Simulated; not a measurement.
# interstitial H in CsCl: molecular dynamics, part 3 of 3

The plan is to see whether the interstitial stays in its void or moves on. The start is relaxed first. Runs: 200 steps of 0.75 fs under a Nosé-Hoover thermostat at 1500 K; 200 steps of 0.5 fs under a Nosé-Hoover thermostat at 2100 K. The host cell (Pm-3m) has 16 atoms; the extra atom is the last.

DFT PBE+D3(BJ), plane waves, PAW, scalar-relativistic, collinear spin. Earlier steps stand in the parts before.

## Step 11: Snapshots as a file

Extended XYZ, with forces in eV/Å:

```xyz
17
Lattice="8.287 0.000 0.000 0.000 8.287 0.000 0.000 0.000 8.287" Properties=species:S:1:pos:R:3:forces:R:3 pbc="T T T" time_fs=16.5 T=1906 dE=0.4123
Cs    0.280    0.026   -0.063   -0.855   -0.890    0.472
Cl    1.984    1.865    2.078    0.369    0.031   -0.174
Cs    0.166    0.421    4.095   -0.412   -0.483   -0.028
Cl    2.059    1.676    6.561    0.699    0.407   -0.377
Cs    0.203    3.766    0.459   -0.266    0.338   -0.444
Cl    2.011    5.928    2.013    0.071    0.188   -0.112
Cs   -0.349    4.973    4.476    0.256   -0.452   -0.526
Cl    2.229    5.144    6.209    0.350    0.406    0.285
Cs    4.143   -0.523   -0.039   -0.649    0.717    0.398
Cl    5.887    1.493    1.862    0.330    0.785   -0.339
Cs    3.929    0.302    4.205    0.502   -0.811    0.141
Cl    6.683    2.352    5.730   -0.575    0.148    0.479
Cs    4.759    4.279   -0.019   -0.164   -0.578   -0.135
Cl    6.168    6.583    2.338   -0.080   -0.629   -0.097
Cs    4.060    3.725    3.641    0.304    0.324    0.328
Cl    6.178    6.589    6.372    0.276    0.092   -0.163
H     3.165    5.875    4.448   -0.156    0.408    0.293
17
Lattice="8.287 0.000 0.000 0.000 8.287 0.000 0.000 0.000 8.287" Properties=species:S:1:pos:R:3:forces:R:3 pbc="T T T" time_fs=33.5 T=1765 dE=0.7958
Cs    0.315    0.034    0.037   -0.810   -0.913    0.368
Cl    1.897    1.851    2.128    0.491    0.043   -0.002
Cs    0.165    0.248    4.109   -0.330   -0.058    0.033
Cl    1.929    1.740    6.520    0.867    0.348   -0.309
Cs    0.253    3.773    0.406   -0.420    0.357   -0.417
Cl    2.086    5.788    2.049    0.121    0.395   -0.161
Cs   -0.413    5.084    4.485   -0.037   -0.967   -0.924
Cl    2.084    5.284    6.062    0.774    0.279    0.774
Cs    4.144   -0.504   -0.062   -0.653    0.683    0.438
Cl    5.731    1.547    1.976    0.484    0.560   -0.653
Cs    3.935    0.259    4.307    0.426   -0.335   -0.006
Cl    6.824    2.395    5.667   -0.724    0.091    0.502
Cs    4.714    4.256   -0.052   -0.089   -0.426   -0.319
Cl    6.258    6.654    2.262   -0.192   -0.635   -0.283
Cs    4.100    3.722    3.549    0.012    0.627    0.761
Cl    6.297    6.728    6.394   -0.005    0.137    0.164
H     3.488    6.092    4.985    0.084   -0.186    0.033
17
Lattice="8.287 0.000 0.000 0.000 8.287 0.000 0.000 0.000 8.287" Properties=species:S:1:pos:R:3:forces:R:3 pbc="T T T" time_fs=50.0 T=1691 dE=1.1996
Cs    0.334    0.024    0.144   -0.539   -0.706    0.021
Cl    1.848    1.841    2.177    0.502    0.078    0.162
Cs    0.158    0.075    4.125   -0.058    0.843    0.061
Cl    1.866    1.828    6.458    0.864    0.059   -0.100
Cs    0.293    3.788    0.344   -0.443    0.341   -0.378
Cl    2.169    5.681    2.071   -0.011    0.642   -0.271
Cs   -0.477    5.173    4.476   -0.245   -1.727   -0.940
Cl    1.998    5.446    5.971    0.977    0.388    0.752
Cs    4.132   -0.471   -0.076   -0.579    0.607    0.486
Cl    5.614    1.640    2.040    0.744   -0.124   -0.942
Cs    3.950    0.208    4.408    0.285   -0.374   -0.069
Cl    6.908    2.444    5.641   -0.822   -0.026    0.412
Cs    4.668    4.225   -0.091   -0.035   -0.297   -0.469
Cl    6.332    6.676    2.166   -0.333   -0.517   -0.378
Cs    4.140    3.732    3.472   -0.210    0.860    1.273
Cl    6.416    6.877    6.428   -0.049    0.204    0.406
H     3.916    6.080    5.787   -0.047   -0.254   -0.026
17
Lattice="8.287 0.000 0.000 0.000 8.287 0.000 0.000 0.000 8.287" Properties=species:S:1:pos:R:3:forces:R:3 pbc="T T T" time_fs=66.5 T=1644 dE=1.8110
Cs    0.343   -0.002    0.257   -0.207   -0.396   -0.239
Cl    1.833    1.837    2.241    0.414    0.123    0.234
Cs    0.150   -0.090    4.141    0.394    2.148   -0.074
Cl    1.864    1.926    6.384    0.800   -0.172    0.070
Cs    0.327    3.811    0.272   -0.388    0.235   -0.269
Cl    2.255    5.616    2.074   -0.313    0.900   -0.425
Cs   -0.549    5.232    4.447   -0.334   -2.664   -0.544
Cl    1.981    5.646    5.932    1.022    0.395    0.630
Cs    4.107   -0.424   -0.082   -0.502    0.474    0.520
Cl    5.548    1.729    2.036    1.004   -0.887   -1.113
Cs    3.971    0.147    4.513    0.219   -0.288   -0.195
Cl    6.935    2.494    5.646   -0.848   -0.117    0.343
Cs    4.618    4.185   -0.140    0.129   -0.741    0.228
Cl    6.386    6.660    2.037   -0.417   -0.433   -0.308
Cs    4.178    3.759    3.417   -0.312    0.963    1.753
Cl    6.535    7.047    6.492   -0.327    0.002    0.280
H     4.200    5.550    6.308   -0.335    0.458   -0.890
17
Lattice="8.287 0.000 0.000 0.000 8.287 0.000 0.000 0.000 8.287" Properties=species:S:1:pos:R:3:forces:R:3 pbc="T T T" time_fs=83.5 T=2091 dE=1.7909
Cs    0.349   -0.038    0.380    0.185   -0.004   -0.269
Cl    1.850    1.842    2.333    0.269    0.175    0.165
Cs    0.150   -0.230    4.159    0.792    3.447   -0.321
Cl    1.927    2.025    6.305    0.638   -0.192    0.171
Cs    0.357    3.841    0.184   -0.333    0.072   -0.097
Cl    2.327    5.615    2.043   -0.559    0.990   -0.482
Cs   -0.638    5.241    4.404   -0.491   -3.327   -0.020
Cl    2.040    5.903    5.939    0.140    0.077    0.485
Cs    4.069   -0.360   -0.076   -0.348    0.306    0.519
Cl    5.553    1.763    1.943    0.918   -0.868   -0.911
Cs    4.000    0.072    4.628    0.318    0.226   -0.605
Cl    6.897    2.542    5.679   -0.744   -0.154    0.326
Cs    4.564    4.128   -0.197    0.034   -0.139   -0.593
Cl    6.413    6.605    1.866   -0.450   -0.500    0.025
Cs    4.215    3.809    3.392   -0.128    0.266    1.485
Cl    6.645    7.240    6.586   -0.512   -0.419   -0.145
H     3.808    5.640    5.276    0.272    0.043    0.265
17
Lattice="8.287 0.000 0.000 0.000 8.287 0.000 0.000 0.000 8.287" Properties=species:S:1:pos:R:3:forces:R:3 pbc="T T T" time_fs=100.0 T=2366 dE=2.0313
Cs    0.359   -0.079    0.508    0.484    0.339   -0.223
Cl    1.891    1.861    2.444    0.160    0.197    0.013
Cs    0.165   -0.311    4.171    0.814    3.486   -0.377
Cl    2.046    2.117    6.232    0.416   -0.100    0.203
Cs    0.383    3.876    0.086   -0.268   -0.030    0.041
Cl    2.363    5.691    1.973   -0.514    0.723   -0.340
Cs   -0.745    5.183    4.355   -0.192   -2.849    0.137
Cl    2.127    6.185    5.984   -0.122   -0.582    0.425
Cs    4.019   -0.285   -0.060   -0.219    0.178    0.582
Cl    5.629    1.735    1.773    0.633   -0.207   -0.304
Cs    4.039   -0.003    4.740    0.659    1.288   -0.935
Cl    6.798    2.582    5.742   -0.595   -0.150    0.274
Cs    4.505    4.062   -0.268    0.035   -0.057   -0.493
Cl    6.406    6.506    1.684   -0.493   -0.683    0.434
Cs    4.252    3.869    3.397    0.034   -0.613    0.948
Cl    6.725    7.417    6.676   -0.675   -0.657   -0.654
H     3.602    5.967    4.540   -0.157   -0.284    0.269
```

On run 2: Against a set 2100 K the second half averages 1926 K, going from 1691 to 2366 K over that half. The conserved energy strays from its start by at most 0.01 meV/atom, under 0.1 % of the mean kinetic energy, so a step of 0.5 fs is short enough over this time. The cutoff lies far under the datasets' advice, so the forces are not those of the functional. The atom that moves most swings out by 2.52 Å (the median distance to the nearest neighbour, bonds to H left out, is 3.10 Å), and none ends a neighbour distance from its start. The interstitial H17 strays up to 2.56 Å from where this run began and ends 1.15 Å from it (the host's drift taken out).

## Step 12: What came out

The summary covers parts 1 to 3.

| quantity | value |
| --- | --- |
| relaxation of the start | 7 moves, 0.344 eV lower |
| run 1: length | 200 steps of 0.75 fs |
| run 1: temperature, first and last step | 1500 and 1142 K |
| run 1: temperature, second half | mean 807 K, from 604 to 1142 K |
| run 1: potential energy, second half | +116 meV/atom from this run's first step |
| run 1: largest change of the conserved energy | 0.02 meV/atom |
| run 1: mean square displacement, second half | H 0.442, Cl 0.382, Cs 0.239 Å² |
| run 2: length | 200 steps of 0.5 fs |
| run 2: temperature, first and last step | 2100 and 2366 K |
| run 2: temperature, second half | mean 1926 K, from 1625 to 2366 K |
| run 2: potential energy, second half | +101 meV/atom from this run's first step |
| run 2: largest change of the conserved energy | 0.01 meV/atom |
| run 2: mean square displacement, second half | H 3.8, Cl 0.427, Cs 0.214 Å² |

In words: Mean temperatures of the second halves: 807 K, 1926 K. In the last run: the interstitial H17 strays up to 2.56 Å from where this run began and ends 1.15 Å from it (the host's drift taken out). 100 fs on 17 atoms is far too short and small for converged averages. The nuclei move classically, without zero-point motion, which matters most for hydrogen. Accuracy level and mesh were kept low to afford the steps.

Wall times with 17 atoms in the input: PBE-D3(BJ) relaxation, 26 s; PBE-D3(BJ) dynamics run (2 runs), 3.3 to 11 min each. They ran on 2 threads of Arm Neoverse V2. Launch command: `dft run input.yaml --threads 2 --pin off --max-ram 5120MiB --backend cpu --events-out ev --progress --plain --runs-dir out`. Each time covers all that its run computed. The machines were shared, so the times are rough. The program was a development build.
